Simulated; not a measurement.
# BrNO: shape, modes and thermochemistry

Aim: relax BrNO from a cheap starting geometry, then compute its harmonic vibrations to see whether it is a minimum and to get the zero-point energy and entropy.

The runs use an electronic-structure code, Gaussian basis; RKS PBE0-D4/def2-TZVP.

Plan: relaxation at PBE-D4/def2-SVP; relaxation at PBE0-D4/def2-TZVP; harmonic vibrations at the same level.

1 further run of the same task is left out (set aside as unsound or not needed).

## (1) Where the work starts

SMILES `O=NBr`, 3 atoms, charge 0, spin multiplicity 1.

Atoms are counted from 1 here; the program's logs count them from 0.

Bond lengths: O1–N2 1.157 Å, N2–Br3 1.983 Å. Angles: O1–N2–Br3 116.9°.

The start is a force-field geometry with small random shifts, so a cheaper pass at PBE-D4/def2-SVP comes first.

## (2) Geometry optimisation, PBE-D4/def2-SVP (cheap first pass)

in.yaml

```yaml
crystal:
  periodic: [false, false, false]
  atoms:
    - {symbol: O, position_ang: [0.940720, -0.638530, 0.448830]}
    - {symbol: N, position_ang: [-0.074760, -0.582070, -0.103500]}
    - {symbol: Br, position_ang: [-0.865960, 1.220600, -0.345330]}
basis:
  gaussian: {orbitals: def2-SVP}
hamiltonian: {xc: pbe, dispersion: d4}
relax: {f_tol: 0.03, max_steps: 200}
```

Command:

```console
dft run in.yaml --threads 4 --pin off --events-out ev --progress --plain --max-ram 10444MiB
```

The program printed, shortened:

```text
Functional definition: PBE
  name "PBE"
  cite "Perdew, Burke & Ernzerhof, Phys. Rev. Lett. 77, 3865 (1996) doi:10.1103/PhysRevLett.77.3865"
  parent pbe
[...]
660 factors; their error is unknown
[...]
mean field -73556.03324419 eV, -2703.1343636540 hartree, gradient 6.4e-5 eV, S^2 0.000000; 0 other end points of the search recorded, 0 dependent functions left out
[...]
reference -73556.03326195 eV, -2703.1343643068 hartree; 25, 25 occupied and 35, 35 virtual orbitals, 660 factors
relax step   1: F+E_penalty+E_count = -73556.08160632 eV  Δ(F+E_penalty+E_count) = +0.000e0 eV  max|allowed force component| = 1.652e0 eV/Å  Δτ_max = 0.0000 Å  (26 SCF iters, accepted)
[...]
relax step   4: F+E_penalty+E_count = -73556.23418072 eV  Δ(F+E_penalty+E_count) = -3.016e-3 eV  max|allowed force component| = 7.407e-2 eV/Å  Δτ_max = 0.0133 Å  (30 SCF iters, accepted)
[...]
relax step   5: F+E_penalty+E_count = -73556.23436895 eV  Δ(F+E_penalty+E_count) = -1.882e-4 eV  max|allowed force component| = 2.915e-2 eV/Å  Δτ_max = 0.0066 Å  (30 SCF iters, accepted)
660 factors; their error is unknown
[...]
mean field -73556.18717904 eV, -2703.1400206553 hartree, gradient 2.2e-5 eV, S^2 0.000000; 1 other end points of the search recorded, 0 dependent functions left out
[...]
reference -73556.18719731 eV, -2703.1400213266 hartree; 25, 25 occupied and 35, 35 virtual orbitals, 660 factors
Total energy: -73556.23438721 eV, -2703.1417555237 hartree
Atom 0 at     0.967360    -0.672960     0.459788 Å, force     0.012086     0.026979     0.009537 eV/Å
Atom 1 at    -0.038669    -0.649661    -0.090900 Å, force    -0.029151    -0.019974    -0.018170 eV/Å
Atom 2 at    -0.928691     1.322621    -0.368888 Å, force     0.017065    -0.007005     0.008633 eV/Å
Dipole moment:     0.209804    -0.269454     0.086482 e Å
```

It took 2.5 s on 4 threads of Arm Neoverse V1, shared host.

The steps of the relaxation:

```csv
step,energy from step 1 (eV),largest force component (eV/Å)
1,0.0000,1.6521
2,-0.1014,0.8262
3,-0.1496,0.5509
4,-0.1526,0.0741
5,-0.1528,0.0292
```

Distances of close pairs at the start and the end, largest changes first:

```csv
bond,before (Å),after (Å),change (Å)
N2–Br3,1.983,2.182,+0.198
O1–N2,1.157,1.147,-0.010
```

## (3) Optimising with PBE0-D4/def2-TZVP

in.yaml

```yaml
crystal:
  periodic: [false, false, false]
  atoms:
    - {symbol: O, position_ang: [0.967360, -0.672960, 0.459788]}
    - {symbol: N, position_ang: [-0.038669, -0.649661, -0.090900]}
    - {symbol: Br, position_ang: [-0.928691, 1.322621, -0.368888]}
basis:
  gaussian: {orbitals: def2-TZVP}
hamiltonian: {xc: pbe0, dispersion: d4}
relax: {f_tol: 0.005, max_steps: 150}
```

Same command.

The program printed, shortened:

```text
Functional definition: PBE0
  name "PBE0"
  cite "Adamo & Barone, J. Chem. Phys. 110, 6158 (1999) doi:10.1063/1.478522"
  cite "Perdew, Burke & Ernzerhof, Phys. Rev. Lett. 77, 3865 (1996) doi:10.1103/PhysRevLett.77.3865"
  parent pbe
[...]
719 factors; their error is unknown
[...]
mean field -73570.55583195 eV, -2703.6680589102 hartree, gradient 2.5e-5 eV, S^2 0.000000; 0 other end points of the search recorded, 0 dependent functions left out
[...]
reference -73570.55585052 eV, -2703.6680595929 hartree; 25, 25 occupied and 85, 85 virtual orbitals, 719 factors
relax step   1: F+E_penalty+E_count = -73570.59499557 eV  Δ(F+E_penalty+E_count) = +0.000e0 eV  max|allowed force component| = 2.366e0 eV/Å  Δτ_max = 0.0000 Å  (31 SCF iters, accepted)
[...]
relax step   4: F+E_penalty+E_count = -73570.64794458 eV  Δ(F+E_penalty+E_count) = -1.993e-5 eV  max|allowed force component| = 5.609e-3 eV/Å  Δτ_max = 0.0010 Å  (38 SCF iters, accepted)
[...]
relax step   5: F+E_penalty+E_count = -73570.64794486 eV  Δ(F+E_penalty+E_count) = -2.802e-7 eV  max|allowed force component| = 9.168e-4 eV/Å  Δτ_max = 0.0001 Å  (38 SCF iters, accepted)
719 factors; their error is unknown
[...]
mean field -73570.60838681 eV, -2703.6699902657 hartree, gradient 1.1e-5 eV, S^2 0.000000; 1 other end points of the search recorded, 0 dependent functions left out
[...]
reference -73570.60840522 eV, -2703.6699909423 hartree; 25, 25 occupied and 85, 85 virtual orbitals, 719 factors
Total energy: -73570.64796327 eV, -2703.6714446738 hartree
Atom 0 at     0.942060    -0.646173     0.448748 Å, force    -0.000764    -0.000058    -0.000426 eV/Å
Atom 1 at    -0.044642    -0.636516    -0.092775 Å, force     0.000917    -0.000210     0.000482 eV/Å
Atom 2 at    -0.897418     1.282689    -0.355972 Å, force    -0.000153     0.000269    -0.000055 eV/Å
Dipole moment:     0.226479    -0.316865     0.090569 e Å
```

It took 4.7 s on 4 threads of Arm Neoverse V1, shared host.

Step by step:

```csv
step,energy from step 1 (eV),largest force component (eV/Å)
1,0.0000,2.3659
2,-0.0453,0.3626
3,-0.0529,0.0230
4,-0.0529,0.0056
5,-0.0529,0.0009
```

Close pairs (by a distance rule), those that changed most:

```csv
bond,before (Å),after (Å),change (Å)
N2–Br3,2.182,2.117,-0.065
O1–N2,1.147,1.126,-0.022
```

Mulliken charges at the end point, from the run's report:

```csv
atom,value (e)
O1,0.00
N2,0.21
Br3,-0.21
```

## (4) Vibrations by finite differences

in.yaml

```yaml
crystal:
  periodic: [false, false, false]
  atoms:
    - {symbol: O, position_ang: [0.942060, -0.646173, 0.448748]}
    - {symbol: N, position_ang: [-0.044642, -0.636516, -0.092775]}
    - {symbol: Br, position_ang: [-0.897418, 1.282689, -0.355972]}
basis:
  gaussian: {orbitals: def2-TZVP}
hamiltonian: {xc: pbe0, dispersion: d4}
phonons: {temperatures: {t_min: 298.15, t_max: 900, t_step: 200}}
```

Same command.

The program printed, shortened:

```text
Functional definition: PBE0
  name "PBE0"
  cite "Adamo & Barone, J. Chem. Phys. 110, 6158 (1999) doi:10.1063/1.478522"
  cite "Perdew, Burke & Ernzerhof, Phys. Rev. Lett. 77, 3865 (1996) doi:10.1103/PhysRevLett.77.3865"
  parent pbe
[...]
719 factors; their error is unknown
[...]
mean field -73570.60838681 eV, -2703.6699902660 hartree, gradient 2.4e-5 eV, S^2 0.000000; 0 other end points of the search recorded, 0 dependent functions left out
[...]
reference -73570.60840522 eV, -2703.6699909425 hartree; 25, 25 occupied and 85, 85 virtual orbitals, 719 factors
[...]
719 factors; their error is unknown
mean field -73570.60805492 eV, -2703.6699780691 hartree, gradient 1.8e-6 eV, S^2 0.000000; 0 other end points of the search recorded, 0 dependent functions left out
[...]
reference -73570.60807334 eV, -2703.6699787462 hartree; 25, 25 occupied and 85, 85 virtual orbitals, 719 factors
[...]
reference -73570.60838861 eV, -2703.6699903320 hartree; 25, 25 occupied and 85, 85 virtual orbitals, 719 factors
[...]
719 factors; their error is unknown
mean field -73570.60838320 eV, -2703.6699901332 hartree, gradient 1.8e-6 eV, S^2 0.000000; 0 other end points of the search recorded, 0 dependent functions left out
[...]
reference -73570.60840161 eV, -2703.6699908098 hartree; 25, 25 occupied and 85, 85 virtual orbitals, 719 factors
Total energy: -73570.64796327 eV, -2703.6714446739 hartree
Atom 0 at     0.942060    -0.646173     0.448748 Å, force    -0.000774    -0.000057    -0.000432 eV/Å
Atom 1 at    -0.044642    -0.636516    -0.092775 Å, force     0.000924    -0.000207     0.000486 eV/Å
Atom 2 at    -0.897418     1.282689    -0.355972 Å, force    -0.000150     0.000264    -0.000054 eV/Å
Dipole moment:     0.226479    -0.316866     0.090569 e Å
Vibrations: 286.85 585.48 1946.80 cm⁻¹, zero-point energy 0.174763 eV
```

Run time: 7.5 s. Hardware: 4 threads of Arm Neoverse V1, shared host.

Motions are named by where the mode's potential energy lies. The modes, unscaled (a negative number is an imaginary wavenumber):

```csv
mode,cm⁻¹,motion
1,287,Br–N stretch
2,585,bend
3,1947,N–O stretch
```

From these modes and the moments of inertia (298.15 K, 1 bar, symmetry number 1):

```csv
term,value
zero-point energy,4.0 kcal/mol
H(298) − E,6.8 kcal/mol
"entropy, translation",167.5 J/(mol K)
"entropy, rotation",96.6 J/(mol K)
"entropy, vibration",8.2 J/(mol K)
"entropy, total",272.3 J/(mol K)
```

## (5) What came out

| quantity | value |
| --- | --- |
| point group | Cs |
| steps | 5 + 5 |
| shift from the start (rms) | 0.055 Å |
| total energy | -73570.6480 eV |
| dispersion term | -40 meV |
| dipole moment | 1.92 D |
| lowest, highest wavenumber | 287, 1947 cm⁻¹ |
| zero-point energy | 4.0 kcal/mol |
| entropy at 298.15 K | 272.3 J/(mol K) |

**Reading.** The atoms moved 0.05 Å (rms) from the start; the bond that changed most is N2–Br3, from 1.983 to 2.117 Å. All wavenumbers are real, so the end point is a minimum. The stiffest mode, 1947 cm⁻¹, is an N–O stretch. Harmonic hybrid wavenumbers usually lie a few per cent above measured fundamentals. The largest Mulliken charge, +0.21 e, sits on N2.
